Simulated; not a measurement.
# YAlGe: relaxation and properties, part 2 of 2

This session takes YAlGe and sets out to relax cell and atoms, compute bands, density of states and charges and compare with the cell as listed.

DFT r2SCAN, scalar-relativistic, plane waves, PAW.

## Step 4: Bands, states and charges

Contents of input.yaml:

```yaml
crystal:
  lattice:
    - [2.0164911226, -5.2327001338, 0.0]
    - [2.0164911226, 5.2327001338, 0.0]
    - [0.0, 0.0, 5.7617596923]
  atoms:
    - { symbol: "Y", position: [0.6900683639, 0.3099316361, 0.75] }
    - { symbol: "Y", position: [0.3099316361, 0.6900683639, 0.25] }
    - { symbol: Al, position: [0.0, 0.0, 0.5] }
    - { symbol: Al, position: [0.0, 0.0, 0.0] }
    - { symbol: Ge, position: [0.3952547345, 0.6047452655, 0.75] }
    - { symbol: Ge, position: [0.6047452655, 0.3952547345, 0.25] }
basis:
  ecutwfc: 500
kpoints:
  mp_grid: { grid: [10, 10, 6] }
  band_path:
    path:
      - [[0.0, 0.0, 0.0], [-0.5, 0.5, 0.0], [-0.28712624, 0.71287376, 0.0]]
      - [[0.28712624, 0.28712624, 0.0], [0.0, 0.0, 0.0], [0.0, 0.0, 0.5], [0.28712624, 0.28712624, 0.5]]
      - [[-0.28712624, 0.71287376, 0.5], [-0.5, 0.5, 0.5], [-0.5, 0.5, 0.0]]
      - [[0.0, 0.0, 0.0], [0.0, 0.5, 0.0], [0.0, 0.5, 0.5], [0.0, 0.0, 0.5], [-0.5, 0.5, 0.5]]
    npoints: 14
hamiltonian:
  xc: r2scan
scf:
  occupations: { method: gaussian, width: 0.1 }
  n_extra_bands: 15
output:
  forces: true
  stress: true
  eigenvalues: true
  populations: true
  dos: { projected: true, de: 0.02, nscf_kmesh: { grid: [15, 15, 9] } }
  bader: true
  write_density: true
  write_potential: true
  elf: true
  volumetric_format: npy
```

Run with:

```
$ dft run input.yaml --threads 1 --pin off --max-ram 2560MiB --backend cpu --events-out ev --progress --plain --runs-dir out
```

The program printed:

```text
Warning: RAYON_NUM_THREADS=1 ignored (pool sized by the plan → 1); use --threads N
scf.n_extra_bands = 15 over 28 filled bands (N_el = 56.0): the run solves 43 bands
Engine: dft, aarch64-unknown-linux-gnu
Pseudopotentials: kind: paw
Pseudopotential: Y, paw, valence charge 11, recommended cutoff 500 eV (meta_gga), Y.paw
Pseudopotential: Al, paw, valence charge 3, recommended cutoff 500 eV (meta_gga), Al.paw
Pseudopotential: Ge, paw, valence charge 14, recommended cutoff 500 eV (meta_gga), Ge.paw
Functional definition: r2SCAN
  parameter k0 = 0.174
  parameter k1 = 0.065
  parameter a1 = 4.9479
  exchange = r2scan_x(k0 = k0, k1 = k1, a1 = a1)
  correlation = r2scan_c
Crystal: 6 atoms, lattice volume = 121.593 Å³
Basis set: ecut = 500 eV, 3089 PW (Γ), exchange–correlation on 180×180×180 points (64 copies of the dense FFT grid, shifted against one another)
Bands: 43, of which v1, the nominal top of the filled ones, is band 28 counted from 1 (27 counted from 0)
Symmetry: 8 space group operations
Space group: Cmcm (ITA 63), of the structure as read, at distance tolerance 5.0e-5 Å
k-points: 124 of 600
Non-local potential: Y, projectors of the file, l = 0: 3, l = 1: 2, l = 2: 2, l = 3: 1
Non-local potential: Al, projectors of the file, l = 0: 2, l = 1: 2, l = 2: 1
Non-local potential: Ge, projectors of the file, l = 0: 2, l = 1: 2, l = 2: 3, l = 3: 1
PAW form: soft (Blöchl's): semilocal exchange-correlation on the pseudo side does not see the compensation charge
PAW frozen core: Y, regenerated for the run's functional (the file was generated under x = pbe(κ = 0.804, μ = 0.2195149727645171), c = pbe(β = 0.06672455060314922))
PAW frozen core: Al, regenerated for the run's functional (the file was generated under x = pbe(κ = 0.804, μ = 0.2195149727645171), c = pbe(β = 0.06672455060314922))
PAW frozen core: Ge, regenerated for the run's functional (the file was generated under x = pbe(κ = 0.804, μ = 0.2195149727645171), c = pbe(β = 0.06672455060314922))
PAW one-centre angular grid: Y, 590 points (default); XC on 160 Gauss nodes
PAW one-centre angular grid: Al, 302 points (default); XC on 160 Gauss nodes
PAW one-centre angular grid: Ge, 590 points (default); XC on 160 Gauss nodes
Initial density: superposition of atomic densities (neutral atoms: chi_scale 0, normalization atom), corrected by the library's trained network
Initial wavefunctions: pseudopotential atomic-orbital guess
Functional: x = r2scan, c = r2scan; τ floored in thin density (d = 2e-4 eV/Å³)
SCF iter   1: F=—  HF=-17410.378155 eV  |F-HF|=—  |Δ(HF+E_count)|=         —  Δρ=6.60e-3  dr2=8.73e-2  dr2_τ=2.22e-2  ethr=1.77e-3  ⟨swp⟩=5.5  Hψ=21513  notcnv=0  defer=169
preconditioner: auto → Kerker (q_TF=auto, 2.398 Å⁻¹)  [metal: Δε(μ)=0.036 eV  Ē_g=8.589 eV  σ=0.100 eV  W_gap=0.20  n_scr=26 (ndim 8)  ℏωp=15.1 eV  f_vac=0.000  D(μ)=1.53/eV (n_scr^D=4)]
SCF iter   2: F=—  HF=-17410.484293 eV  |F-HF|=—  |Δ(HF+E_count)|=   1.06e-1  Δρ=4.02e-3  dr2=3.70e-2  dr2_τ=2.44e-4  ethr=1.56e-4  ⟨swp⟩=2.0  Hψ=10376  notcnv=0  defer=1032
SCF iter   3: F=—  HF=-17410.479500 eV  |F-HF|=—  |Δ(HF+E_count)|=   4.79e-3  Δρ=1.78e-3  dr2=6.67e-3  dr2_τ=1.97e-4  ethr=6.60e-5  ⟨swp⟩=2.5  Hψ=6396  notcnv=0  defer=1032
SCF iter   4: F=—  HF=-17410.478827 eV  |F-HF|=—  |Δ(HF+E_count)|=   6.73e-4  Δρ=4.27e-4  dr2=2.22e-4  dr2_τ=1.24e-5  ethr=1.19e-5  ⟨swp⟩=2.6  Hψ=7493  notcnv=0  defer=1032
SCF iter   5: F=—  HF=-17410.478932 eV  |F-HF|=—  |Δ(HF+E_count)|=   1.05e-4  Δρ=1.61e-4  dr2=5.74e-5  dr2_τ=1.57e-6  ethr=3.96e-7  ⟨swp⟩=2.0  Hψ=6283  notcnv=0  defer=1032
SCF iter   6: F=—  HF=-17410.478906 eV  |F-HF|=—  |Δ(HF+E_count)|=   2.66e-5  Δρ=3.75e-5  dr2=3.46e-6  dr2_τ=3.72e-8  ethr=1.03e-7  ⟨swp⟩=2.0  Hψ=5957  notcnv=0  defer=1032
SCF iter   7: F=—  HF=-17410.478907 eV  |F-HF|=—  |Δ(HF+E_count)|=   1.14e-6  Δρ=1.03e-5  dr2=2.23e-7  dr2_τ=2.31e-9  ethr=6.18e-9  ⟨swp⟩=2.0  Hψ=7555  notcnv=0  defer=1032
SCF iter   8: F=-17410.478907 eV  HF=-17410.478907 eV  |F-HF|=7.71e-10  |Δ(HF+E_count)|=   8.67e-8  Δρ=2.09e-6  dr2=7.08e-9  dr2_τ=1.37e-10  ethr=1.79e-10  ⟨swp⟩=13.7  Hψ=36022  notcnv=0
SCF 1 converged in 8 iterations: F = -17410.478907 eV  dr2 = 7.08e-9
NSCF: frozen V_eff on 158 k-points
NSCF: frozen V_eff on 320 k-points
SCF converged after 8 iterations
Free energy (F): -17410.478907 eV
Harris-Foulkes:  -17410.478907 eV  (|F-HF|=7.71e-10)
Internal energy: -17410.471195 eV  (E = F + TS)
E sigma→0 (E₀):  -17410.475051 eV
Entropy (-TS):   -0.007712 eV (-1.285 meV/atom)
Fermi energy:    10.789597 eV
--- Per-component energies (eV) ---
  E_band       = -433.053274
  E_kinetic    = 882.975244
  E_local      = -6135.908142  (includes V_loc(G=0)·N_el)
  E_nonlocal   = 957.219286
  E_hartree    = 2616.011739
  E_xc         = -551.552762
  E_vxc        = -647.470163  (∫ρ·V_xc dr)
  E_paw        = -10697.056024  (= ΣΔE_a)
  E_vpaw       = -756.251814  (= ΣTr[D̂ρ^β])
  E_aug_tail   = 0.000035  (compensation charges beyond the density's cutoff)
  E_vtau       = 34.361916  (kinetic-family band-sum trace: ∫τ·v_τ [+ j·A + Jᵃ·Aᵃ] dr)
  E_ewald      = -4479.560915
  E_core_change = -2.599655  (= ΣΔE_core)
  E_smearing   = -0.007712  (= −TS)
  E_closure    = 0.000000  (closes the sum)
  Σ components = -17410.478907   (vs F -17410.478907, Δ=0.00e0)
--- Forces (eV/Å), atoms counted from 1 ---
  atom   1  Y      0.00000000    -0.00159329     0.00000000
  atom   2  Y      0.00000000     0.00159329     0.00000000
  atom   3  Al    -0.00000000     0.00000000     0.00000000
  atom   4  Al    -0.00000000     0.00000000     0.00000000
  atom   5  Ge     0.00000000    -0.00226324     0.00000000
  atom   6  Ge     0.00000000     0.00226324     0.00000000
  max |Σ_I F_I| component: 7.89e-31 eV/Å
--- Stress (GPa, compression-positive) ---
        0.002852       0.000000       0.000000
        0.000000       0.001004       0.000000
        0.000000       0.000000       0.025855
  P = ⅓ Tr σ = 0.0099 GPa (0.099 kbar)
--- Band table (eV; the first three rows and the last of 124) ---
  k-point 0: bands = ["-33.2335", "-33.2042", "-13.9414", "-13.9311", "-13.9285", "-13.9270", "-13.9213", "-13.9175", "-13.8946", "-13.8891", "-13.8808", "-13.8737", "-12.7399", "-12.6525", "-12.6501", "-12.5455", "-12.4905", "-12.4551", "-0.7333", "1.5690", "5.4342", "6.9627", "7.9528", "8.1176", "8.8406", "8.8981", "9.0760", "9.9985", "11.6975", "12.2010", "13.2028", "13.2386", "13.8676", "14.0267", "14.6753", "15.0958", "15.1116", "15.4878", "16.0685", "16.0884", "16.9677", "17.3054", "17.3774"]
  k-point 1: bands = ["-33.2316", "-33.2061", "-13.9419", "-13.9317", "-13.9292", "-13.9292", "-13.9205", "-13.9174", "-13.8939", "-13.8881", "-13.8831", "-13.8727", "-12.7345", "-12.6623", "-12.6389", "-12.5393", "-12.4979", "-12.4609", "-0.6083", "1.3680", "5.5373", "7.0806", "8.0202", "8.1709", "8.3951", "8.8240", "9.6961", "9.7149", "11.6480", "12.3635", "12.8724", "13.3313", "13.5756", "13.6888", "14.6390", "15.0519", "15.4557", "15.6785", "16.0232", "16.2125", "16.2777", "17.5587", "17.7597"]
  k-point 2: bands = ["-33.2262", "-33.2115", "-13.9421", "-13.9345", "-13.9323", "-13.9308", "-13.9189", "-13.9173", "-13.8922", "-13.8867", "-13.8841", "-13.8737", "-12.7226", "-12.6843", "-12.6061", "-12.5223", "-12.5220", "-12.4771", "-0.2529", "0.8691", "5.8843", "7.1146", "7.6925", "8.2318", "8.5648", "9.1013", "9.1223", "10.0900", "11.8140", "11.9445", "12.6674", "12.8270", "13.2530", "14.2719", "14.7608", "15.1631", "15.4999", "15.6613", "15.8722", "15.9544", "16.4720", "16.9965", "17.8840"]
  k-point 123: bands = ["-33.2186", "-33.2186", "-13.9385", "-13.9385", "-13.9249", "-13.9249", "-13.9201", "-13.9201", "-13.8959", "-13.8959", "-13.8784", "-13.8784", "-12.7364", "-12.7364", "-12.5402", "-12.5402", "-12.5069", "-12.5069", "0.7264", "0.7264", "4.8564", "4.8564", "8.8724", "8.8724", "9.1822", "9.1822", "10.4809", "10.4809", "12.1657", "12.1657", "12.1785", "12.1785", "13.0388", "13.0388", "14.0201", "14.0201", "14.4223", "14.4223", "15.8962", "15.8962", "18.6228", "18.6228", "19.4815"]
--- Löwdin populations: 6 sites ---
  site symbol       q [e]
     0      Y     10.5415
     1      Y     10.5415
     2     Al      2.9580
     3     Al      2.9580
     4     Ge     14.4130
     5     Ge     14.4130
  spilling = 0.003129 (of n_electrons = 56.000000)
--- Bader charges: 6 sites ---
  site symbol  charge [e]  shift [e]
     0      Y      1.5623     0.0000
     1      Y      1.5624     0.0000
     2     Al      0.5575     0.0046
     3     Al      0.5576     0.0046
     4     Ge     -2.1199     0.0046
     5     Ge     -2.1199     0.0046
  estimated error of the sums over rays = 1.0e-3 e
```

Run time: 5.2 min. Hardware: 1 thread of Arm Neoverse V1, shared host; peak memory 1.6 GiB.

By site:

| atom | Löwdin electrons | Bader charge (e) | Bader volume (Å³) |
| --- | --- | --- | --- |
| Y1 | 10.54 | +1.56 | 16.2 |
| Y2 | 10.54 | +1.56 | 16.2 |
| Al3 | 2.96 | +0.56 | 15.6 |
| Al4 | 2.96 | +0.56 | 15.6 |
| Ge5 | 14.41 | -2.12 | 29.0 |
| Ge6 | 14.41 | -2.12 | 29.0 |

The Löwdin counts miss 0.18 of the 56 electrons, which the atomic orbitals do not span, so they are no charges.

bands.tsv at the labelled points (eV, zero at the Fermi level; the bands nearest the Fermi level):

```tsv
point	band 25	band 26	band 27	band 28	band 29	band 30	band 31	band 32
Γ	-1.95	-1.89	-1.71	-0.79	0.91	1.41	2.41	2.45
Y	-1.96	-1.10	-0.37	0.71	1.31	1.73	2.17	2.37
C0	-2.78	-2.70	-1.40	-1.19	0.37	0.44	2.56	3.07
Σ0	-2.78	-2.70	-1.40	-1.19	0.37	0.44	2.56	3.07
Γ	-1.95	-1.89	-1.71	-0.79	0.91	1.41	2.41	2.45
Z	-2.19	-2.19	-1.04	-1.04	1.18	1.18	1.76	1.76
A0	-1.69	-1.69	-1.18	-1.18	0.89	0.89	2.14	2.14
E0	-1.69	-1.69	-1.18	-1.18	0.89	0.89	2.14	2.14
T	-1.61	-1.61	-0.31	-0.31	1.38	1.38	1.39	1.39
Y	-1.96	-1.10	-0.37	0.71	1.31	1.73	2.17	2.37
Γ	-1.95	-1.89	-1.71	-0.79	0.91	1.41	2.41	2.45
S	-2.95	-2.19	-1.84	-1.01	-0.28	0.84	2.50	3.68
R	-2.22	-2.22	-1.16	-1.16	1.14	1.14	2.38	2.38
Z	-2.19	-2.19	-1.04	-1.04	1.18	1.18	1.76	1.76
T	-1.61	-1.61	-0.31	-0.31	1.38	1.38	1.39	1.39
```

Counts of states by energy window (eV from the Fermi level), total and by projection:

```
from  to  total  Y 4d  Al 3s  Al 3p  Ge 4p
  -8  -7   0.37  0.05   0.14   0.03   0.14
  -7  -6   0.72  0.10   0.19   0.12   0.23
  -6  -5   2.04  0.30   0.42   0.31   0.70
  -5  -4   1.46  0.22   0.15   0.32   0.57
  -4  -3   2.34  0.36   0.05   0.57   1.12
  -3  -2   3.00  0.69   0.14   0.85   1.10
  -2  -1   4.01  1.47   0.13   0.80   1.41
  -1   0   2.07  0.91   0.10   0.27   0.67
   0   1   1.86  0.95   0.14   0.21   0.37
   1   2   3.21  1.89   0.25   0.36   0.32
   2   3   4.16  2.35   0.35   0.48   0.31
   3   4   4.31  2.32   0.29   0.51   0.33
   4   5   5.35  2.89   0.34   0.69   0.52
   5   6   4.78  2.00   0.25   0.74   0.70
```

Below -8 eV lie 40 or so more states.

The maps below are laid out on this run's own conventional cell (a, b, c = 4.033, 10.465, 5.762 Å).

Density in a lattice plane of the grid's cell (edges 10.47 and 5.76 Å, at 0.000 of the third edge), which holds Y and Al and Ge.

Ten even steps from ' ' (0.06 e/Å³) to '@' (29.87 e/Å³):
```
                                                
              ....          ....                
              ....          @@@@                
              ..            ....                
                                                
                                                
                                                
                  ....            ..            
                  @@@@          ....            
                  ....          ....            
                                                
                                                
```
Columns run along the first of these edges and rows up along the second, over one cell in 24 and 12 even steps from the bottom left corner. Atoms in the plane (fractional): Y at (0.31, 0.75), Y at (0.69, 0.25), Al at (0.00, 0.50), Al at (0.00, 0.00), Ge at (0.60, 0.75), Ge at (0.40, 0.25).

ELF in the same plane.

Ten even steps from '0' (0.02) to '9' (0.85):
```
015630265102455577536882
643202999813641147634788
642104967933620036633688
543202999813641147634788
015630265102455577536882
106862112443234421126860
028863577555420156203651
588743674114631899920234
688633663002633976940124
688743674114631899920234
028863577555420156203651
106862112443234421126860
```
Columns run along the first of these edges and rows up along the second, over one cell in 24 and 12 even steps from the bottom left corner. Atoms in the plane (fractional): Y at (0.31, 0.75), Y at (0.69, 0.25), Al at (0.00, 0.50), Al at (0.00, 0.00), Ge at (0.60, 0.75), Ge at (0.40, 0.25).

Both are smooth fields of the valence electrons: close to the nuclei they are not physical.

Outside the cores ELF peaks at 0.78 beside Al, off the lines to its neighbours, 1.1 Å from Al; 0.70 beside Ge, off the lines to its neighbours, 1.3 Å from Ge; 0.59 on the Ge–Y line, 1.3 Å from Ge.

## Step 5: The cell as listed, for comparison

Contents of input.yaml:

```yaml
crystal:
  lattice:
    - [2.0252, -5.22, 0.0]
    - [2.0252, 5.22, 0.0]
    - [0.0, 0.0, 5.7646]
  atoms:
    - { symbol: "Y", position: [0.6901, 0.3099, 0.75] }
    - { symbol: "Y", position: [0.3099, 0.6901, 0.25] }
    - { symbol: Al, position: [0.0, 0.0, 0.5] }
    - { symbol: Al, position: [0.0, 0.0, 0.0] }
    - { symbol: Ge, position: [0.3942, 0.6058, 0.75] }
    - { symbol: Ge, position: [0.6058, 0.3942, 0.25] }
basis:
  ecutwfc: 500
kpoints:
  mp_grid: { grid: [10, 10, 6] }
hamiltonian:
  xc: r2scan
scf:
  occupations: { method: gaussian, width: 0.1 }
output:
  forces: true
  stress: true
  eigenvalues: true
  populations: true
```

Run with:

```
$ dft run input.yaml --threads 1 --pin off --max-ram 2560MiB --backend cpu --events-out ev --progress --plain --runs-dir out
```

The program printed, shortened:

```text
Warning: RAYON_NUM_THREADS=1 ignored (pool sized by the plan → 1); use --threads N
[...]
[... 5 set-up lines as earlier in the session ...]
[...]
Crystal: 6 atoms, lattice volume = 121.881 Å³
Basis set: ecut = 500 eV, 3097 PW (Γ), exchange–correlation on 180×180×180 points (64 copies of the dense FFT grid, shifted against one another)
Bands: 34, of which v1, the nominal top of the filled ones, is band 28 counted from 1 (27 counted from 0)
[... 2 set-up lines as earlier in the session ...]
k-points: 124 of 600
[...]
Free energy (F): -17410.476875 eV
[...]
E sigma→0 (E₀):  -17410.472990 eV
Entropy (-TS):   -0.007769 eV (-1.295 meV/atom)
Fermi energy:    10.751987 eV
[...]
--- Forces (eV/Å), atoms counted from 1 ---
  atom   1  Y      0.00000000     0.03030325     0.00000000
  atom   2  Y      0.00000000    -0.03030325     0.00000000
  atom   3  Al    -0.00000000     0.00000000     0.00000000
  atom   4  Al    -0.00000000     0.00000000     0.00000000
  atom   5  Ge     0.00000000    -0.07900568     0.00000000
  atom   6  Ge     0.00000000     0.07900568     0.00000000
[...]
--- Stress (GPa, compression-positive) ---
       -0.579551       0.000000       0.000000
        0.000000       0.147450       0.000000
        0.000000       0.000000      -0.177946
  P = ⅓ Tr σ = -0.2033 GPa (-2.033 kbar)
--- Band table (eV; the first three rows and the last of 124) ---
[...]
--- Löwdin populations: 6 sites ---
  site symbol       q [e]
     0      Y     10.5424
     1      Y     10.5424
     2     Al      2.9592
     3     Al      2.9592
     4     Ge     14.4114
     5     Ge     14.4114
  spilling = 0.003111 (of n_electrons = 56.000000)
```

Run time: 84 s. Hardware: 1 thread of Arm Neoverse V1, shared host; peak memory 1.1 GiB.

By site:

| atom | Löwdin electrons |
| --- | --- |
| Y1 | 10.54 |
| Y2 | 10.54 |
| Al3 | 2.96 |
| Al4 | 2.96 |
| Ge5 | 14.41 |
| Ge6 | 14.41 |

The Löwdin counts miss 0.17 of the 56 electrons, which the atomic orbitals do not span, so they are no charges.

## Step 6: The listed cell with its atoms relaxed

input.yaml: that of step 5 with these lines changed.

```diff
@@ -24,2 +24,5 @@
   eigenvalues: true
-  populations: true
+relax:
+  adjacent_minimum: "off"
+  f_tol: 0.01
+  max_steps: 40
```

Run with:

```
$ dft run input.yaml --threads 1 --pin off --max-ram 2560MiB --backend cpu --events-out ev --progress --plain --runs-dir out
```

The program printed, shortened:

```text
Warning: output.stress: scf.convergence.dr2_threshold = 1e-7 eV (the SCF's general default) is looser than the 6e-10 eV advised for a printed stress (1e-10 eV for each atom of the cell: 6). What an SCF threshold leaves in a stress goes as its square root, and in the free energy as the [...]
Warning: RAYON_NUM_THREADS=1 ignored (pool sized by the plan → 1); use --threads N
[...]
[... 5 set-up lines as earlier in the session ...]
[...]
Crystal: 6 atoms, lattice volume = 121.881 Å³
Basis set: ecut = 500 eV, 3097 PW (Γ), exchange–correlation on 180×180×180 points (64 copies of the dense FFT grid, shifted against one another)
Bands: 34, of which v1, the nominal top of the filled ones, is band 28 counted from 1 (27 counted from 0)
[... 1 set-up line as earlier in the session ...]
[...]
  atom   2  Y      0.00000000    -0.00140688     0.00000000
  atom   3  Al     0.00000000     0.00000000     0.00000000
  atom   4  Al     0.00000000    -0.00000000     0.00000000
  atom   5  Ge     0.00000000     0.00005766     0.00000000
  atom   6  Ge     0.00000000    -0.00005766     0.00000000
[...]
--- Stress (GPa, compression-positive) ---
       -0.628248       0.000000       0.000000
        0.000000       0.094366       0.000000
        0.000000       0.000000      -0.097207
  P = ⅓ Tr σ = -0.2104 GPa (-2.104 kbar)
--- Band table (eV; the first three rows and the last of 124) ---
[...]
--- Relaxed structure (4 steps of the walk, 4 accepted, 0 SCFs on fresh bases) ---
  F+E_penalty+E_count = -17410.47777830 eV   max|allowed force component| = 1.405e-3 eV/Å
  atoms:
    - { symbol: Y, position: [0.6904057676361837, 0.30959423236381634, 0.7499999999999999] }
    - { symbol: Y, position: [0.30959423236381634, 0.6904057676361837, 0.25] }
    - { symbol: Al, position: [-5.538708416273331e-20, 5.538708416273331e-20, 0.5] }
    - { symbol: Al, position: [-5.538708416273331e-20, 5.538708416273331e-20, 0.0] }
    - { symbol: Ge, position: [0.39541632896314743, 0.6045836710368525, 0.7499999999999999] }
    - { symbol: Ge, position: [0.6045836710368525, 0.39541632896314743, 0.25] }
```

It took 4.1 min on 1 thread of Arm Neoverse V1, shared host; peak memory 1.1 GiB.

Relaxation path:

```csv
step,E - E(step 1) (eV/cell),largest force component (eV/Å)
1,0.0000,0.0791
2,-0.0005,0.0532
3,-0.0009,0.0014
4,-0.0009,0.0014
```

Step 1 is the start.

## Step 7: Summary of results

What follows sums up all 2 parts.

```
                   quantity                                                                       value
relaxed cell (conventional)  a = 4.033 Å, b = 10.465 Å, c = 5.762 Å, α = 90.00°, β = 90.00°, γ = 90.00°
       space group (0.01 Å)                                                               Cmcm (No. 63)
                     volume                                                               20.27 Å³/atom
                        gap                                                                none (metal)
  states at the Fermi level                                                        1.45 per eV per cell
              Bader charges                                               Y +1.56, Al +0.56, Ge -2.12 e
                listed cell             0.3 meV/atom above the relaxed cell, -0.2 GPa, gap none (metal)
 listed cell, atoms relaxed             0.2 meV/atom above the relaxed cell, -0.2 GPa, gap none (metal)
```

Relaxation left the volume within 0.5 % of the start. There is no gap at this level. Of the projected weight within 0.25 eV of the Fermi level, the largest part is Y 4d (49 %) and Ge 4p (29 %). Bader charges reach 2.1 e, so charge transfer in this metal is strong. 
